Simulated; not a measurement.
# AlN: an axial (c/a) deformation path

This session takes AlN and sets out to look for other minima along an axial (c/a) path.

Program: an electronic-structure code. Level of theory: DFT PBE, scalar-relativistic, plane waves, PAW. These are calculated values, not measurements.

## Step 1: Starting point

Symmetry: P6_3mc, No. 186, hexagonal system. The conventional cell has a = 3.111 Å, b = 3.111 Å, c = 4.978 Å, α = 90.00°, β = 90.00°, γ = 120.00°. Al (site symmetry 3m) is surrounded by 4 N at 1.89 to 1.92 Å. Around N (site symmetry 3m) lie 4 Al at 1.89 to 1.92 Å.

As a file:

```
CELL_PARAMETERS angstrom
3.11100 0.00000 0.00000
-1.55550 2.69421 0.00000
0.00000 0.00000 4.97800
ATOMIC_POSITIONS crystal
Al 0.33333 0.66667 0.00000
Al 0.66667 0.33333 0.50000
N 0.33333 0.66667 0.38500
N 0.66667 0.33333 0.88500
```

The structure comes from the Crystallography Open Database.

## Step 2: A first look at the start

File input.yaml:

```yaml
crystal:
  lattice:
    - [3.1110021516, 0.0, 0.0]
    - [-1.5555010758, 2.6942068945, 0.0]
    - [0.0, 0.0, 4.978]
  atoms:
    - { symbol: Al, position: [0.3333333333, 0.6666666667, 0.0] }
    - { symbol: Al, position: [0.6666666667, 0.3333333333, 0.5] }
    - { symbol: "N", position: [0.3333333333, 0.6666666667, 0.385] }
    - { symbol: "N", position: [0.6666666667, 0.3333333333, 0.885] }
basis:
  ecutwfc: 350.0
kpoints:
  mp_grid: { grid: [6, 6, 4] }
hamiltonian:
  xc: pbe
scf:
  occupations: { method: gaussian, width: 0.1 }
output:
  forces: true
  stress: true
  eigenvalues: true
```

Started as:

```sh
$ dft run input.yaml --threads 1 --pin off --max-ram 2560MiB --backend cpu --events-out ev --progress --plain --runs-dir out
```

The program printed, shortened:

```text
[...]
SCF converged after 6 iterations
Free energy (F): -1848.368931 eV
[...]
E sigma→0 (E₀):  -1848.368931 eV
Fermi energy:    9.291187 eV
[...]
--- Forces (eV/Å), atoms counted from 1 ---
  atom   1  Al     0.00000000    -0.00000000     0.17749945
  atom   2  Al     0.00000000     0.00000000     0.17749945
  atom   3  N      0.00000000     0.00000000    -0.17751942
  atom   4  N      0.00000000    -0.00000000    -0.17751942
[...]
--- Stress (GPa, compression-positive) ---
        4.400642       0.000000       0.000000
        0.000000       4.400642       0.000000
        0.000000       0.000000       2.577656
  P = ⅓ Tr σ = 3.7930 GPa (37.930 kbar)
--- Band table (eV; the first three rows and the last of 21) ---
  k-point 0: bands = ["-8.0248", "-5.8810", "1.1996", "6.2820", "6.2820", "6.9223", "6.9223", "7.2173", "11.3651", "13.8396", "17.8451", "18.3205"]
[...]
```

Run time: 2.9 s. Hardware: 1 thread of Intel Xeon at 2.50GHz (Skylake/Cascade Lake), shared host; peak memory 0.29 GiB.

No relaxation comes first: the listed cell is the starting point.

## Step 3: Zero of the scan

input.yaml: that of step 2 with these lines changed.

```diff
@@ -17,3 +17,3 @@
 scf:
-  occupations: { method: gaussian, width: 0.1 }
+  occupations: { method: gaussian, width: 0.05 }
 output:
```

Started as:

```sh
$ dft run input.yaml --threads 1 --pin off --max-ram 2560MiB --backend cpu --events-out ev --progress --plain --runs-dir out
```

The program printed, shortened:

```text
Warning: basis.ecutwfc = 350 eV is below the records' recommended 420 eV, and the density's cutoff is lower with it unless basis.ecutrho_ratio is high enough to keep the records' density cutoff: compare with a run at a higher cutoff
Warning: RAYON_NUM_THREADS=1 ignored (pool sized by the plan → 1); use --threads N
[...]
Pseudopotentials: kind: paw
Pseudopotential: Al, paw, valence charge 3, recommended cutoff 420 eV (normal), Al.paw
Pseudopotential: N, paw, valence charge 5, recommended cutoff 420 eV (normal), N.paw
Functional definition: PBE
[...]
Crystal: 4 atoms, lattice volume = 41.724 Å³
Basis set: ecut = 350 eV, 615 PW (Γ), exchange–correlation on 40×40×64 points (8 copies of the dense FFT grid, shifted against one another)
Bands: 12, of which v1, the nominal top of the filled ones, is band 8 counted from 1 (7 counted from 0)
Symmetry: 12 space group operations
Space group: P63mc (ITA 186), of the structure as read, at distance tolerance 3.5e-5 Å
k-points: 21 of 144 (time reversal used)
[...]
SCF iter   1: F=—  HF=-1848.366392 eV  |F-HF|=—  |Δ(HF+E_count)|=         —  Δρ=3.34e-3  dr2=1.14e-3  ethr=1.77e-3  ⟨swp⟩=5.4  Hψ=1617  notcnv=0
[...]
SCF iter   6: F=-1848.368931 eV  HF=-1848.368931 eV  |F-HF|=1.23e-11  |Δ(HF+E_count)|=  6.28e-11  Δρ=3.82e-7  dr2=3.16e-11  ethr=4.57e-12  ⟨swp⟩=1.0  Hψ=740  notcnv=0
[...]
SCF converged after 6 iterations
Free energy (F): -1848.368931 eV
[...]
E sigma→0 (E₀):  -1848.368931 eV
Fermi energy:    9.291187 eV
[...]
--- Forces (eV/Å), atoms counted from 1 ---
  atom   1  Al     0.00000000    -0.00000000     0.17749942
  atom   2  Al     0.00000000     0.00000000     0.17749942
  atom   3  N      0.00000000     0.00000000    -0.17751948
  atom   4  N      0.00000000    -0.00000000    -0.17751948
[...]
--- Stress (GPa, compression-positive) ---
        4.400641      -0.000000       0.000000
        0.000000       4.400641       0.000000
        0.000000      -0.000000       2.577657
  P = ⅓ Tr σ = 3.7930 GPa (37.930 kbar)
--- Band table (eV; the first three rows and the last of 21) ---
  k-point 0: bands = ["-8.0248", "-5.8810", "1.1996", "6.2820", "6.2820", "6.9223", "6.9223", "7.2173", "11.3651", "13.8396", "17.8451", "18.3205"]
[...]
```

Wall time 2.6 s (1 thread of Intel Xeon at 2.50GHz (Skylake/Cascade Lake), shared host); peak memory 0.29 GiB.

Reference values: F = -1848.3689 eV; pressure 3.79 GPa; largest force 0.178 eV/Å; gap on the mesh 4.15 eV.

## Step 4: Setting up an axial (c/a) deformation path

At fixed volume and fractional coordinates, lengths along (0.000, 0.000, 1.000) are scaled against those across it; ρ is that ratio over its starting value.

## Step 5: Point ρ = 0.850

input.yaml: that of step 3 with these lines changed.

```diff
@@ -2,5 +2,5 @@
   lattice:
-    - [3.1110021516, 0.0, 0.0]
-    - [-1.5555010758, 2.6942068945, 0.0]
-    - [0.0, 0.0, 4.978]
+    - [3.2841829056, 0.0, 0.0]
+    - [-1.6420914528, 2.8441858269, 0.0]
+    - [0.0, 0.0, 4.4668445894]
   atoms:
```

Started as:

```sh
$ dft run input.yaml --threads 1 --pin off --max-ram 2560MiB --backend cpu --events-out ev --progress --plain --runs-dir out
```

The program printed, shortened:

```text
Warning: basis.ecutwfc = 350 eV is below the records' recommended 420 eV, and the density's cutoff is lower with it unless basis.ecutrho_ratio is high enough to keep the records' density cutoff: compare with a run at a higher cutoff
Warning: RAYON_NUM_THREADS=1 ignored (pool sized by the plan → 1); use --threads N
[...]
Pseudopotentials: kind: paw
Pseudopotential: Al, paw, valence charge 3, recommended cutoff 420 eV (normal), Al.paw
Pseudopotential: N, paw, valence charge 5, recommended cutoff 420 eV (normal), N.paw
Functional definition: PBE
[...]
Crystal: 4 atoms, lattice volume = 41.724 Å³
Basis set: ecut = 350 eV, 601 PW (Γ), exchange–correlation on 48×48×60 points (8 copies of the dense FFT grid, shifted against one another)
Bands: 12, of which v1, the nominal top of the filled ones, is band 8 counted from 1 (7 counted from 0)
Symmetry: 12 space group operations
Space group: P63mc (ITA 186), of the structure as read, at distance tolerance 3.5e-5 Å
k-points: 21 of 144 (time reversal used)
[...]
SCF iter   1: F=—  HF=-1847.473753 eV  |F-HF|=—  |Δ(HF+E_count)|=         —  Δρ=3.30e-3  dr2=8.33e-4  ethr=1.77e-3  ⟨swp⟩=5.5  Hψ=1627  notcnv=0
[...]
SCF iter   6: F=-1847.476428 eV  HF=-1847.476428 eV  |F-HF|=1.95e-10  |Δ(HF+E_count)|=   1.09e-8  Δρ=1.84e-6  dr2=7.52e-10  ethr=2.02e-10  ⟨swp⟩=1.6  Hψ=792  notcnv=0
[...]
SCF converged after 6 iterations
Free energy (F): -1847.476428 eV
[...]
E sigma→0 (E₀):  -1847.476428 eV
Fermi energy:    9.345383 eV
[...]
--- Forces (eV/Å), atoms counted from 1 ---
  atom   1  Al     0.00000000     0.00000000    -3.20744724
  atom   2  Al    -0.00000000    -0.00000000    -3.20744724
  atom   3  N      0.00000000    -0.00000000     3.20750754
  atom   4  N     -0.00000000     0.00000000     3.20750754
[...]
--- Stress (GPa, compression-positive) ---
      -13.690641       0.000000      -0.000000
        0.000000     -13.690641       0.000000
       -0.000000       0.000000      53.304803
  P = ⅓ Tr σ = 8.6412 GPa (86.412 kbar)
--- Band table (eV; the first three rows and the last of 21) ---
  k-point 0: bands = ["-8.0777", "-5.2400", "1.7131", "5.6500", "5.6500", "6.8478", "6.8478", "7.4653", "11.2255", "12.5219", "16.9752", "16.9752"]
[...]
```

Run time: 2.8 s. Hardware: 1 thread of Intel Xeon at 2.50GHz (Skylake/Cascade Lake), shared host; peak memory 0.29 GiB.

## Step 6: At ρ = 1.200

input.yaml: that of step 5 with these lines changed.

```diff
@@ -2,5 +2,5 @@
   lattice:
-    - [3.2841829056, 0.0, 0.0]
-    - [-1.6420914528, 2.8441858269, 0.0]
-    - [0.0, 0.0, 4.4668445894]
+    - [2.9275651106, 0.0, 0.0]
+    - [-1.4637825553, 2.535345757, 0.0]
+    - [0.0, 0.0, 5.6213728221]
   atoms:
```

Started as:

```sh
$ dft run input.yaml --threads 1 --pin off --max-ram 2560MiB --backend cpu --events-out ev --progress --plain --runs-dir out
```

The program printed, shortened:

```text
Warning: basis.ecutwfc = 350 eV is below the records' recommended 420 eV, and the density's cutoff is lower with it unless basis.ecutrho_ratio is high enough to keep the records' density cutoff: compare with a run at a higher cutoff
Warning: RAYON_NUM_THREADS=1 ignored (pool sized by the plan → 1); use --threads N
[...]
Pseudopotentials: kind: paw
Pseudopotential: Al, paw, valence charge 3, recommended cutoff 420 eV (normal), Al.paw
Pseudopotential: N, paw, valence charge 5, recommended cutoff 420 eV (normal), N.paw
Functional definition: PBE
[...]
Crystal: 4 atoms, lattice volume = 41.724 Å³
Basis set: ecut = 350 eV, 647 PW (Γ), exchange–correlation on 36×36×72 points (8 copies of the dense FFT grid, shifted against one another)
Bands: 12, of which v1, the nominal top of the filled ones, is band 8 counted from 1 (7 counted from 0)
Symmetry: 12 space group operations
Space group: P63mc (ITA 186), of the structure as read, at distance tolerance 3.5e-5 Å
k-points: 21 of 144 (time reversal used)
[...]
SCF iter   1: F=—  HF=-1847.250155 eV  |F-HF|=—  |Δ(HF+E_count)|=         —  Δρ=3.88e-3  dr2=2.66e-3  ethr=1.77e-3  ⟨swp⟩=5.6  Hψ=1651  notcnv=0
[...]
SCF iter   6: F=-1847.251106 eV  HF=-1847.251106 eV  |F-HF|=1.12e-10  |Δ(HF+E_count)|=   1.52e-9  Δρ=5.83e-7  dr2=7.66e-11  ethr=2.02e-11  ⟨swp⟩=1.8  Hψ=766  notcnv=0
[...]
SCF converged after 6 iterations
Free energy (F): -1847.251106 eV
[...]
E sigma→0 (E₀):  -1847.251106 eV
Fermi energy:    8.742473 eV
[...]
--- Forces (eV/Å), atoms counted from 1 ---
  atom   1  Al     0.00000000    -0.00000000     1.01658134
  atom   2  Al     0.00000000     0.00000000     1.01658134
  atom   3  N     -0.00000000     0.00000000    -1.01655010
  atom   4  N      0.00000000    -0.00000000    -1.01655010
[...]
--- Stress (GPa, compression-positive) ---
       36.915447       0.000000       0.000000
        0.000000      36.915447       0.000000
        0.000000       0.000000     -30.026043
  P = ⅓ Tr σ = 14.6016 GPa (146.016 kbar)
--- Band table (eV; the first three rows and the last of 21) ---
  k-point 0: bands = ["-8.1041", "-6.7109", "0.7938", "6.3790", "6.9445", "6.9445", "7.2066", "7.2066", "10.2778", "15.5679", "16.8012", "18.2897"]
[...]
```

Wall time 2.7 s (1 thread of Intel Xeon at 2.50GHz (Skylake/Cascade Lake), shared host); peak memory 0.29 GiB.

[end of part 1 of 2]
